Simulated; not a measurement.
# ZrO2: a line through an energy map, part 2 of 2

How does the energy of ZrO₂ (Pca2_1, No. 29; 12 atoms in the cell) vary with volume per atom, at stretch along c over the lengths across it = 1.062?

DFT PBE, scalar-relativistic, plane waves, PAW. Earlier steps stand in the parts before.

### Step 7. Point (11.60 Å³, 1.062)

input.yaml

```yaml
crystal:
  lattice:
    - [5.2180790765, 0.0, 0.0]
    - [0.0, 4.9961332938, 0.0]
    - [0.0, 0.0, 5.3395668546]
  atoms:
    - { symbol: Zr, position: [0.969524211, 0.734337375, 0.7499957193] }
    - { symbol: Zr, position: [0.030475789, 0.265662625, 0.2499957193] }
    - { symbol: Zr, position: [0.469524211, 0.265662625, 0.7499957193] }
    - { symbol: Zr, position: [0.530475789, 0.734337375, 0.2499957193] }
    - { symbol: O, position: [0.6356908384, 0.9352386864, 0.8956550838] }
    - { symbol: O, position: [0.3643091616, 0.0647613136, 0.3956550838] }
    - { symbol: O, position: [0.1356908384, 0.0647613136, 0.8956550838] }
    - { symbol: O, position: [0.8643091616, 0.9352386864, 0.3956550838] }
    - { symbol: O, position: [0.7744214144, 0.4656128664, 0.9983491968] }
    - { symbol: O, position: [0.2255785856, 0.5343871336, 0.4983491968] }
    - { symbol: O, position: [0.2744214144, 0.5343871336, 0.9983491968] }
    - { symbol: O, position: [0.7255785856, 0.4656128664, 0.4983491968] }
basis:
  ecutwfc: 520.0
kpoints:
  mp_grid: { grid: [6, 6, 6] }
hamiltonian:
  xc: pbe
  pseudopotentials: { kind: paw, paw: { folder: soft_1 } }
scf:
  occupations: { method: gaussian, width: 0.05 }
output:
  forces: true
  stress: true
  eigenvalues: true
```

Started as:

```bash
dft run input.yaml --threads 4 --pin off --max-ram 8192MiB --backend cpu --events-out ev --progress --plain --runs-dir out
```

Output, shortened:

```text
[...]
SCF converged after 9 iterations
Free energy (F): -21295.730019 eV
[...]
E sigma→0 (E₀):  -21295.730019 eV
Fermi energy:    12.668795 eV
[...]
--- Forces (eV/Å), atoms counted from 1 ---
  atom   1  Zr     0.00319953    -0.23484896    -0.02340586
  atom   2  Zr    -0.00319953     0.23484896    -0.02340586
  atom   3  Zr     0.00319953     0.23484896    -0.02340586
  atom   4  Zr    -0.00319953    -0.23484896    -0.02340586
  atom   5  O      0.02473341     0.02231535     0.00990331
  atom   6  O     -0.02473341    -0.02231535     0.00990331
  atom   7  O      0.02473341    -0.02231535     0.00990331
  atom   8  O     -0.02473341     0.02231535     0.00990331
[...]
--- Stress (GPa, compression-positive) ---
        6.117093       0.000000      -0.000000
        0.000000       5.777590       0.000000
       -0.000000       0.000000     -10.177936
  P = ⅓ Tr σ = 0.5722 GPa (5.722 kbar)
--- Band table (eV; the first three rows and the last of 64) ---
[...]
```

Wall time 33 s (4 threads of Arm Neoverse N1, shared host); peak memory 0.8 GiB.

Energy on the map's scale: 23 meV/atom.

### Step 8. Point (11.91 Å³, 1.062)

input.yaml, as its differences from that of step 7:

```diff
@@ -2,5 +2,5 @@
   lattice:
-    - [5.2180790765, 0.0, 0.0]
-    - [0.0, 4.9961332938, 0.0]
-    - [0.0, 0.0, 5.3395668546]
+    - [5.2641076062, 0.0, 0.0]
+    - [0.0, 5.0402040459, 0.0]
+    - [0.0, 0.0, 5.3866670246]
   atoms:
@@ -31 +31,5 @@
   eigenvalues: true
+  write_density: true
+  write_potential: true
+  elf: true
+  volumetric_format: npy
```

Started as:

```bash
dft run input.yaml --threads 4 --pin off --max-ram 8192MiB --backend cpu --events-out ev --progress --plain --runs-dir out
```

Output, shortened:

```text
Warning: RAYON_NUM_THREADS=4 ignored (pool sized by the plan → 4); use --threads N
[...]
[... 4 set-up lines as earlier in the session ...]
[...]
Crystal: 12 atoms, lattice volume = 142.920 Å³
Basis set: ecut = 520 eV, 3829 PW (Γ), exchange–correlation on 80×80×90 points (8 copies of the dense FFT grid, shifted against one another)
Bands: 60, of which v1, the nominal top of the filled ones, is band 48 counted from 1 (47 counted from 0)
[... 1 set-up line as earlier in the session ...]
Space group: Pca21 (ITA 29), of the structure as read, at distance tolerance 5.2e-5 Å
k-points: 64 of 216 (time reversal used)
[...]
SCF iter   1: F=—  HF=-21295.842616 eV  |F-HF|=—  |Δ(HF+E_count)|=         —  Δρ=5.39e-2  dr2=3.78e0  ethr=3.10e-3  ⟨swp⟩=5.6  Hψ=14734  notcnv=0
[...]
SCF iter   9: F=-21295.675260 eV  HF=-21295.675260 eV  |F-HF|=1.07e-8  |Δ(HF+E_count)|=   8.59e-7  Δρ=2.90e-6  dr2=1.10e-8  ethr=1.04e-10  ⟨swp⟩=17.0  Hψ=29184  notcnv=0
[...]
SCF converged after 9 iterations
Free energy (F): -21295.675260 eV
[...]
E sigma→0 (E₀):  -21295.675260 eV
Fermi energy:    12.234930 eV
[...]
--- Forces (eV/Å), atoms counted from 1 ---
  atom   1  Zr    -0.03506497    -0.14261200     0.00313446
  atom   2  Zr     0.03506497     0.14261200     0.00313446
  atom   3  Zr    -0.03506497     0.14261200     0.00313446
  atom   4  Zr     0.03506497    -0.14261200     0.00313446
  atom   5  O      0.02156825     0.09759697    -0.03337646
  atom   6  O     -0.02156825    -0.09759697    -0.03337646
  atom   7  O      0.02156825    -0.09759697    -0.03337646
  atom   8  O     -0.02156825     0.09759697    -0.03337646
[...]
--- Stress (GPa, compression-positive) ---
        0.310698       0.000000       0.000000
        0.000000      -0.482479       0.000000
        0.000000       0.000000     -15.310967
  P = ⅓ Tr σ = -5.1609 GPa (-51.609 kbar)
--- Band table (eV; the first three rows and the last of 64) ---
[...]
```

It took 43 s on 4 threads of Arm Neoverse N1, shared host; peak memory 0.85 GiB.

On the map this point reads 28 meV/atom.

### Step 9. The run at (12.22 Å³, 1.062)

input.yaml, as its differences from that of step 8:

```diff
@@ -2,5 +2,5 @@
   lattice:
-    - [5.2641076062, 0.0, 0.0]
-    - [0.0, 5.0402040459, 0.0]
-    - [0.0, 0.0, 5.3866670246]
+    - [5.3092445033, 0.0, 0.0]
+    - [0.0, 5.0834210902, 0.0]
+    - [0.0, 0.0, 5.432854803]
   atoms:
@@ -31,5 +31 @@
   eigenvalues: true
-  write_density: true
-  write_potential: true
-  elf: true
-  volumetric_format: npy
```

Started as:

```bash
dft run input.yaml --threads 4 --pin off --max-ram 8192MiB --backend cpu --events-out ev --progress --plain --runs-dir out
```

Output, shortened:

```text
[...]
SCF converged after 9 iterations
Free energy (F): -21295.496886 eV
[...]
E sigma→0 (E₀):  -21295.496886 eV
Fermi energy:    11.821599 eV
[...]
--- Forces (eV/Å), atoms counted from 1 ---
  atom   1  Zr    -0.06881696    -0.05817851     0.02809009
  atom   2  Zr     0.06881696     0.05817851     0.02809009
  atom   3  Zr    -0.06881696     0.05817851     0.02809009
  atom   4  Zr     0.06881696    -0.05817851     0.02809009
  atom   5  O      0.01825895     0.16620305    -0.07285687
  atom   6  O     -0.01825895    -0.16620305    -0.07285687
  atom   7  O      0.01825895    -0.16620305    -0.07285687
  atom   8  O     -0.01825895     0.16620305    -0.07285687
[...]
--- Stress (GPa, compression-positive) ---
       -4.744098       0.000000       0.000000
        0.000000      -5.935617       0.000000
        0.000000       0.000000     -19.734806
  P = ⅓ Tr σ = -10.1382 GPa (-101.382 kbar)
--- Band table (eV; the first three rows and the last of 64) ---
[...]
```

Run time: 31 s. Hardware: 4 threads of Arm Neoverse N1, shared host; peak memory 0.84 GiB.

Energy on the map's scale: 43 meV/atom.

### Step 10. Grid point (12.53 Å³, 1.062)

input.yaml, as its differences from that of step 9:

```diff
@@ -2,5 +2,5 @@
   lattice:
-    - [5.3092445033, 0.0, 0.0]
-    - [0.0, 5.0834210902, 0.0]
-    - [0.0, 0.0, 5.432854803]
+    - [5.3536267103, 0.0, 0.0]
+    - [0.0, 5.1259155443, 0.0]
+    - [0.0, 0.0, 5.4782703203]
   atoms:
@@ -31 +31,5 @@
   eigenvalues: true
+  write_density: true
+  write_potential: true
+  elf: true
+  volumetric_format: npy
```

Started as:

```bash
dft run input.yaml --threads 4 --pin off --max-ram 8192MiB --backend cpu --events-out ev --progress --plain --runs-dir out
```

Output, shortened:

```text
Warning: RAYON_NUM_THREADS=4 ignored (pool sized by the plan → 4); use --threads N
[...]
[... 4 set-up lines as earlier in the session ...]
[...]
Crystal: 12 atoms, lattice volume = 150.336 Å³
Basis set: ecut = 520 eV, 4045 PW (Γ), exchange–correlation on 80×80×90 points (8 copies of the dense FFT grid, shifted against one another)
Bands: 60, of which v1, the nominal top of the filled ones, is band 48 counted from 1 (47 counted from 0)
[... 1 set-up line as earlier in the session ...]
Space group: Pca21 (ITA 29), of the structure as read, at distance tolerance 5.3e-5 Å
k-points: 64 of 216 (time reversal used)
[...]
SCF iter   1: F=—  HF=-21295.210820 eV  |F-HF|=—  |Δ(HF+E_count)|=         —  Δρ=4.97e-2  dr2=3.28e0  ethr=3.10e-3  ⟨swp⟩=5.3  Hψ=14715  notcnv=0
[...]
SCF converged after 9 iterations
Free energy (F): -21295.210989 eV
[...]
E sigma→0 (E₀):  -21295.210989 eV
Fermi energy:    11.426457 eV
[...]
--- Forces (eV/Å), atoms counted from 1 ---
  atom   1  Zr    -0.09868092     0.01924834     0.05158835
  atom   2  Zr     0.09868092    -0.01924834     0.05158835
  atom   3  Zr    -0.09868092    -0.01924834     0.05158835
  atom   4  Zr     0.09868092     0.01924834     0.05158835
  atom   5  O      0.01484838     0.22888961    -0.10897554
  atom   6  O     -0.01484838    -0.22888961    -0.10897554
  atom   7  O      0.01484838    -0.22888961    -0.10897554
  atom   8  O     -0.01484838     0.22888961    -0.10897554
[...]
--- Stress (GPa, compression-positive) ---
       -9.154644       0.000000      -0.000000
        0.000000     -10.696937       0.000000
       -0.000000       0.000000     -23.551653
  P = ⅓ Tr σ = -14.4677 GPa (-144.677 kbar)
--- Band table (eV; the first three rows and the last of 64) ---
[...]
```

Wall time 44 s (4 threads of Arm Neoverse N1, shared host); peak memory 0.88 GiB.

That is 67 meV/atom from the zero.

### Step 11. Results

What follows sums up all 2 parts.

```
volume per atom (Å³)  step  energy (meV/atom)  slope (meV/atom per Å³)  pressure (GPa)  band gap on the k-mesh (eV)  largest force on an atom (eV/Å)
               10.67     3                 88                     −146            23.4                         4.02                             0.59
               10.98     4                 52                      −92            14.7                         3.93                             0.46
               11.29     5                 31                      −45             7.2                         3.83                             0.34
               11.60     7                 23                       −4             0.6                         3.73                             0.24
               11.91     8                 28                       32            −5.2                         3.63                             0.15
               12.22     9                 43                       63           −10.1                         3.54                             0.18
               12.53    10                 67                       90           −14.5                         3.45                             0.25
```

Energies count from the relaxed crystal. Slopes come from the forces (and the stress, where the cell changes), not from differences of energies.

```csv
run,outcome
"step 6, run with symmetry.detect false, mp_grid.grid [8, 8, 8], ecutwfc left out (against step 5)",+2.0 meV/atom
```

In words: The lowest point of the line is at 11.60 Å³, 23 meV/atom from the zero. Energies and slopes round the minimum, fitted together, put the minimum at 11.630 Å³, with a curvature of about 120 meV/atom per (Å³)². V·d²E/dV² there is about 230 GPa, a bulk modulus under this line's constraint. The well is lopsided: two grid steps out, the energy rises by 28 meV/atom towards smaller values and 19 meV/atom towards larger ones. The highest point computed, at 10.67 Å³, lies 65 meV/atom above the lowest. This is one cut through a surface in two coordinates; the map's lowest point lies off it.

The gaps are Kohn-Sham values of a semilocal functional, not quasiparticle or optical gaps. Such gaps usually fall short of the measured ones.
